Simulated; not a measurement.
# TlS: a listed cell, distorted in several ways, part 2 of 2

A set of self-consistent runs on TlS under moves of single atoms, further strains and shifts, other functionals, to map its energy surface near the listed cell.

DFT PBEsol, scalar-relativistic, plane waves, PAW. Earlier steps stand in the parts before.

### 6 A change within a subgroup

Against the listed cell: strain xx, yy, zz, yz, xz, xy = -2.5, -2.5, +3.5, +0.5, +0.5, +4.0 %; atoms moved by 0.25 Å root mean square, at most 0.25 Å.

Contents of input.yaml:

```yaml
crystal:
  lattice:
    - [3.5061036885, 0.1438254, 0.017259048]
    - [0.1438254, 3.5061036885, 0.017259048]
    - [0.017259048, 0.017259048, 3.7205114036]
  atoms:
    - { symbol: Tl, position: [0.4508357508, 0.5491642492, 0.5] }
    - { symbol: S, position: [0.0491642492, -0.0491642492, 0.0] }
basis:
  ecutwfc: 420
kpoints:
  mp_grid: { grid: [10, 10, 10] }
hamiltonian:
  xc: pbesol
scf:
  occupations: { method: gaussian, width: 0.1 }
output:
  forces: true
  stress: true
  eigenvalues: true
  write_density: true
  write_potential: true
  elf: true
  volumetric_format: npy
```

The run is started by

```bash
$ dft run input.yaml --threads 1 --pin off --max-ram 1331MiB --backend cpu --events-out ev --progress --plain --runs-dir out
```

Log:

```text
Warning: RAYON_NUM_THREADS=1 ignored (pool sized by the plan → 1); use --threads N
Engine: dft, x86_64-unknown-linux-gnu
Pseudopotentials: kind: paw
Pseudopotential: Tl, paw, valence charge 13, recommended cutoff 420 eV (normal), Tl.paw
Pseudopotential: S, paw, valence charge 6, recommended cutoff 420 eV (normal), S.paw
Functional definition: PBEsol
  exchange = pbesol_x
  correlation = pbesol_c
Crystal: 2 atoms, lattice volume = 45.656 Å³
Basis set: ecut = 420 eV, 891 PW (Γ), exchange–correlation on 48×48×50 points (8 copies of the dense FFT grid, shifted against one another)
Bands: 14, of which v1, the nominal top of the filled ones, is band 10 counted from 1 (9 counted from 0)
Symmetry: 2 space group operations
Space group: C2 (ITA 5), of the structure as read, at distance tolerance 3.6e-5 Å
k-points: 282 of 1000 (time reversal used)
Non-local potential: Tl, projectors of the file, l = 0: 2, l = 1: 2, l = 2: 2, l = 3: 1
Non-local potential: S, projectors of the file, l = 0: 2, l = 1: 2, l = 2: 2
PAW form: soft (Blöchl's): semilocal exchange-correlation on the pseudo side does not see the compensation charge
PAW frozen core: Tl, regenerated for the run's functional, and the local potential with it (the file was generated under x = pbe(κ = 0.804, μ = 0.2195149727645171), c = pbe(β = 0.06672455060314922))
PAW frozen core: S, regenerated for the run's functional, and the local potential with it (the file was generated under x = pbe(κ = 0.804, μ = 0.2195149727645171), c = pbe(β = 0.06672455060314922))
PAW one-centre angular grid: Tl, 590 points (default); XC on 64 Gauss nodes
PAW one-centre angular grid: S, 110 points (default); XC on 64 Gauss nodes
Initial density: superposition of atomic densities (neutral atoms: chi_scale 0, normalization atom), corrected by the library's trained network
Initial wavefunctions: pseudopotential atomic-orbital guess
Functional: x = pbesol(κ = 0.804, μ = 0.12345679012345678), c = pbesol(β = 0.046)
SCF iter   1: F=—  HF=-12180.483987 eV  |F-HF|=—  |Δ(HF+E_count)|=         —  Δρ=4.48e-3  dr2=1.22e-2  ethr=1.77e-3  ⟨swp⟩=5.3  Hψ=22528  notcnv=0
preconditioner: auto → none  [metal: Δε(μ)=0.012 eV  Ē_g=13.607 eV  σ=0.100 eV  W_gap=0.07  n_scr=6 (ndim 8)  ℏωp=24.0 eV  f_vac=0.000  D(μ)=1.10/eV (n_scr^D=6)  sad-step TF]
SCF iter   2: F=—  HF=-12180.479980 eV  |F-HF|=—  |Δ(HF+E_count)|=   4.01e-3  Δρ=3.02e-3  dr2=6.06e-3  ethr=6.41e-5  ⟨swp⟩=1.2  Hψ=6419  notcnv=0
SCF iter   3: F=—  HF=-12180.478859 eV  |F-HF|=—  |Δ(HF+E_count)|=   1.12e-3  Δρ=1.34e-3  dr2=1.59e-3  ethr=3.19e-5  ⟨swp⟩=2.0  Hψ=6552  notcnv=0
SCF iter   4: F=—  HF=-12180.478306 eV  |F-HF|=—  |Δ(HF+E_count)|=   5.53e-4  Δρ=3.50e-4  dr2=6.23e-5  ethr=8.38e-6  ⟨swp⟩=2.2  Hψ=6242  notcnv=0
SCF iter   5: F=—  HF=-12180.478341 eV  |F-HF|=—  |Δ(HF+E_count)|=   3.53e-5  Δρ=7.83e-5  dr2=2.65e-6  ethr=3.28e-7  ⟨swp⟩=2.0  Hψ=6490  notcnv=0
SCF iter   6: F=—  HF=-12180.478341 eV  |F-HF|=—  |Δ(HF+E_count)|=   3.13e-7  Δρ=2.09e-5  dr2=1.69e-7  ethr=1.40e-8  ⟨swp⟩=2.4  Hψ=6365  notcnv=0
SCF iter   7: F=-12180.478341 eV  HF=-12180.478341 eV  |F-HF|=3.13e-8  |Δ(HF+E_count)|=   3.88e-8  Δρ=8.13e-6  dr2=4.45e-8  ethr=5.26e-10  ⟨swp⟩=8.4  Hψ=23491  notcnv=0
SCF 1 converged in 7 iterations: F = -12180.478341 eV  dr2 = 4.45e-8
SCF converged after 7 iterations
Free energy (F): -12180.478341 eV
Harris-Foulkes:  -12180.478341 eV  (|F-HF|=3.13e-8)
Internal energy: -12180.473087 eV  (E = F + TS)
E sigma→0 (E₀):  -12180.475714 eV
Entropy (-TS):   -0.005254 eV (-2.627 meV/atom)
Fermi energy:    8.474628 eV
--- Per-component energies (eV) ---
  E_band       = 11.458457
  E_kinetic    = 440.541203
  E_local      = -995.993202  (includes V_loc(G=0)·N_el)
  E_nonlocal   = 348.869144
  E_hartree    = 363.780906
  E_xc         = -323.708486
  E_vxc        = -228.102505  (∫ρ·V_xc dr)
  E_paw        = -10603.480482  (= ΣΔE_a)
  E_vpaw       = -281.419930  (= ΣTr[D̂ρ^β])
  E_aug_tail   = 0.000036  (compensation charges beyond the density's cutoff)
  E_ewald      = -1410.582419
  E_core_change = 0.100214  (= ΣΔE_core)
  E_smearing   = -0.005254  (= −TS)
  E_closure    = 0.000000  (closes the sum)
  Σ components = -12180.478341   (vs F -12180.478341, Δ=0.00e0)
--- Forces (eV/Å), atoms counted from 1 ---
  atom   1  Tl     0.38055111    -0.38055111     0.00000000
  atom   2  S     -0.38059681     0.38059681     0.00000000
  max |Σ_I F_I| component: 4.57e-5 eV/Å
--- Stress (GPa, compression-positive) ---
        2.442690      -1.714211       0.139717
       -1.714211       2.442690       0.139717
        0.139717       0.139717      -2.101993
  P = ⅓ Tr σ = 0.9278 GPa (9.278 kbar)
--- Band table (eV; the first three rows and the last of 282) ---
  k-point 0: bands = ["-4.7206", "-2.4730", "-2.3783", "-2.0716", "-1.9597", "-1.9449", "4.3660", "6.5499", "7.3284", "7.9374", "14.1395", "14.2622", "17.4608", "18.7151"]
  k-point 1: bands = ["-4.6564", "-2.4696", "-2.3590", "-2.0754", "-1.9583", "-1.9540", "3.8699", "6.9143", "7.4489", "7.9755", "14.1998", "14.3955", "17.0716", "18.4078"]
  k-point 2: bands = ["-4.4792", "-2.4606", "-2.3098", "-2.0756", "-1.9799", "-1.9518", "2.9189", "7.3812", "7.9430", "8.0772", "14.2358", "14.3787", "16.5932", "17.5806"]
  k-point 281: bands = ["-3.4005", "-2.4378", "-2.3355", "-1.8236", "-1.7883", "-1.4471", "4.9784", "6.0931", "6.3187", "7.3353", "9.1341", "10.6601", "10.7039", "21.9143"]
```

It took 38 s on 1 thread of an x86-64 CPU, shared host; peak memory 0.49 GiB.

Sizes of the forces (eV/Å): Tl1 0.54, S2 0.54.

### 7 Another functional, on a distorted cell: r2SCAN

What differs from the listed cell: strain xx, yy, zz, yz, xz, xy = -1.8, -1.8, -1.8, +0.0, +0.0, +0.0 %.

Contents of input.yaml:

```yaml
crystal:
  lattice:
    - [3.530302312, 0.0, 0.0]
    - [0.0, 3.530302312, 0.0]
    - [0.0, 0.0, 3.530302312]
  atoms:
    - { symbol: Tl, position: [0.5, 0.5, 0.5] }
    - { symbol: S, position: [0.0, 0.0, 0.0] }
basis:
  ecutwfc: 500
kpoints:
  mp_grid: { grid: [12, 12, 12] }
hamiltonian:
  xc: r2scan
scf:
  occupations: { method: gaussian, width: 0.1 }
output:
  forces: true
  stress: true
  eigenvalues: true
```

The run is started by

```bash
$ dft run input.yaml --threads 1 --pin off --max-ram 1331MiB --backend cpu --events-out ev --progress --plain --runs-dir out
```

Log:

```text
Warning: RAYON_NUM_THREADS=1 ignored (pool sized by the plan → 1); use --threads N
[... 2 set-up lines as earlier in the session ...]
Pseudopotential: Tl, paw, valence charge 13, recommended cutoff 500 eV (meta_gga), Tl.paw
Pseudopotential: S, paw, valence charge 6, recommended cutoff 500 eV (meta_gga), S.paw
Functional definition: r2SCAN
  parameter k0 = 0.174
  parameter k1 = 0.065
  parameter a1 = 4.9479
  exchange = r2scan_x(k0 = k0, k1 = k1, a1 = a1)
  correlation = r2scan_c
Crystal: 2 atoms, lattice volume = 43.998 Å³
Basis set: ecut = 500 eV, 1141 PW (Γ), exchange–correlation on 108×108×108 points (64 copies of the dense FFT grid, shifted against one another)
Bands: 14, of which v1, the nominal top of the filled ones, is band 10 counted from 1 (9 counted from 0)
Symmetry: 48 space group operations
Space group: Pm-3m (ITA 221), of the structure as read, at distance tolerance 3.5e-5 Å
k-points: 84 of 1728
[... 3 set-up lines as earlier in the session ...]
PAW frozen core: Tl, regenerated for the run's functional (the file was generated under x = pbe(κ = 0.804, μ = 0.2195149727645171), c = pbe(β = 0.06672455060314922))
PAW frozen core: S, regenerated for the run's functional (the file was generated under x = pbe(κ = 0.804, μ = 0.2195149727645171), c = pbe(β = 0.06672455060314922))
PAW one-centre angular grid: Tl, 590 points (default); XC on 160 Gauss nodes
PAW one-centre angular grid: S, 302 points (default); XC on 160 Gauss nodes
[... 2 set-up lines as earlier in the session ...]
Functional: x = r2scan, c = r2scan; τ floored in thin density (d = 2e-4 eV/Å³)
SCF iter   1: F=—  HF=-12364.473085 eV  |F-HF|=—  |Δ(HF+E_count)|=         —  Δρ=9.23e-3  dr2=2.78e-2  dr2_τ=9.33e-3  ethr=1.77e-3  ⟨swp⟩=5.4  Hψ=6748  notcnv=0
preconditioner: auto → none  [metal: Δε(μ)=0.025 eV  Ē_g=14.517 eV  σ=0.100 eV  W_gap=0.14  n_scr=6 (ndim 8)  ℏωp=24.4 eV  f_vac=0.000  D(μ)=1.25/eV (n_scr^D=6)  sad-step TF]
SCF iter   2: F=—  HF=-12364.478693 eV  |F-HF|=—  |Δ(HF+E_count)|=   5.61e-3  Δρ=4.69e-3  dr2=8.37e-3  dr2_τ=3.75e-4  ethr=1.46e-4  ⟨swp⟩=3.0  Hψ=2805  notcnv=0  defer=20
SCF iter   3: F=—  HF=-12364.478160 eV  |F-HF|=—  |Δ(HF+E_count)|=   5.33e-4  Δρ=1.79e-3  dr2=2.76e-3  dr2_τ=1.72e-4  ethr=4.40e-5  ⟨swp⟩=2.9  Hψ=1911  notcnv=0  defer=20
SCF iter   4: F=—  HF=-12364.477277 eV  |F-HF|=—  |Δ(HF+E_count)|=   8.83e-4  Δρ=3.51e-4  dr2=4.55e-5  dr2_τ=3.17e-6  ethr=1.45e-5  ⟨swp⟩=2.9  Hψ=1878  notcnv=0  defer=20
SCF iter   5: F=—  HF=-12364.477319 eV  |F-HF|=—  |Δ(HF+E_count)|=   4.21e-5  Δρ=1.20e-4  dr2=4.93e-6  dr2_τ=4.60e-7  ethr=2.40e-7  ⟨swp⟩=2.9  Hψ=2053  notcnv=0  defer=20
SCF iter   6: F=—  HF=-12364.477321 eV  |F-HF|=—  |Δ(HF+E_count)|=   1.37e-6  Δρ=1.62e-5  dr2=1.45e-7  dr2_τ=5.76e-9  ethr=2.59e-8  ⟨swp⟩=2.3  Hψ=1848  notcnv=0  defer=20
SCF iter   7: F=-12364.477321 eV  HF=-12364.477321 eV  |F-HF|=1.32e-9  |Δ(HF+E_count)|=   1.73e-8  Δρ=1.44e-6  dr2=1.86e-9  dr2_τ=1.82e-10  ethr=5.26e-10  ⟨swp⟩=5.9  Hψ=5304  notcnv=0
SCF 1 converged in 7 iterations: F = -12364.477321 eV  dr2 = 1.86e-9
SCF converged after 7 iterations
Free energy (F): -12364.477321 eV
Harris-Foulkes:  -12364.477321 eV  (|F-HF|=1.32e-9)
Internal energy: -12364.471041 eV  (E = F + TS)
E sigma→0 (E₀):  -12364.474181 eV
Entropy (-TS):   -0.006280 eV (-3.140 meV/atom)
Fermi energy:    8.774415 eV
--- Per-component energies (eV) ---
  E_band       = 14.557523
  E_kinetic    = 441.656967
  E_local      = -947.044916  (includes V_loc(G=0)·N_el)
  E_nonlocal   = 346.959544
  E_hartree    = 346.839265
  E_xc         = -309.170272
  E_vxc        = -249.086443  (∫ρ·V_xc dr)
  E_paw        = -10803.274916  (= ΣΔE_a)
  E_vpaw       = -287.651597  (= ΣTr[D̂ρ^β])
  E_aug_tail   = 0.000018  (compensation charges beyond the density's cutoff)
  E_vtau       = 16.045674  (kinetic-family band-sum trace: ∫τ·v_τ [+ j·A + Jᵃ·Aᵃ] dr)
  E_ewald      = -1441.366725
  E_core_change = 0.929994  (= ΣΔE_core)
  E_smearing   = -0.006280  (= −TS)
  E_closure    = -0.000000  (closes the sum)
  Σ components = -12364.477321   (vs F -12364.477321, Δ=0.00e0)
--- Forces (eV/Å), atoms counted from 1 ---
  atom   1  Tl    -0.00000000    -0.00000000    -0.00000000
  atom   2  S     -0.00000000    -0.00000000    -0.00000000
  max |Σ_I F_I| component: 7.26e-30 eV/Å
--- Stress (GPa, compression-positive) ---
        1.914108       0.000000       0.000000
        0.000000       1.914108       0.000000
        0.000000       0.000000       1.914108
  P = ⅓ Tr σ = 1.9141 GPa (19.141 kbar)
--- Band table (eV; the first three rows and the last of 84) ---
  k-point 0: bands = ["-4.7388", "-2.4518", "-2.4518", "-1.9767", "-1.9767", "-1.9767", "4.9588", "7.5833", "7.5833", "7.5833", "16.1055", "16.1055", "19.0578", "19.0578"]
  k-point 1: bands = ["-4.6817", "-2.4492", "-2.4299", "-1.9896", "-1.9896", "-1.9754", "4.6538", "7.6483", "7.6483", "7.7801", "16.1326", "16.1774", "18.7295", "18.7295"]
  k-point 2: bands = ["-4.5171", "-2.4423", "-2.3710", "-2.0245", "-2.0245", "-1.9719", "3.9538", "7.8325", "7.8325", "8.2180", "15.8715", "16.2107", "17.9485", "17.9485"]
  k-point 83: bands = ["-2.4730", "-2.4160", "-2.4160", "-2.4160", "-1.8161", "-1.8161", "6.8594", "6.8594", "6.8594", "6.9427", "10.3944", "10.3944", "10.3944", "26.0169"]
```

It took 13 s on 1 thread of an x86-64 CPU, shared host; peak memory 0.45 GiB.

### 8 Summary of results

What follows sums up all 2 parts.

| step | case | energy (meV/atom) | pressure (GPa) | largest force (eV/Å) | gap on the mesh (eV) |
| --- | --- | --- | --- | --- | --- |
| 2 | a single atom displaced | +0.0 | -3.3 | 0.02 | 0.00 |
| 4 | a change within a subgroup | +20.3* | -4.8 | 0.00 | 0.00 |
| 6 | a change within a subgroup | +43.0 | 0.9 | 0.54 | 0.00 |
| 7 | another functional, on a distorted cell: r2SCAN | n/a | 1.9 | 0.00 | 0.00 |

Energies are counted from step 2, with the smearing taken to zero; a star marks another k mesh, which can shift energies by itself, so starred rows don't rank against the others. Other atoms or functionals have another zero of energy (n/a). A gap of 0.00 means none on the mesh at this level.

What this shows: Among the distorted cells of the listed formula and level the largest force, 0.54 eV/Å, comes in step 6, shared by 2 atoms. The distorted cells of the listed formula and level show no gap on the mesh. The runs treat Tl without spin-orbit coupling. Spin polarisation is off in the runs that give these values; a magnetic solution could lie lower.
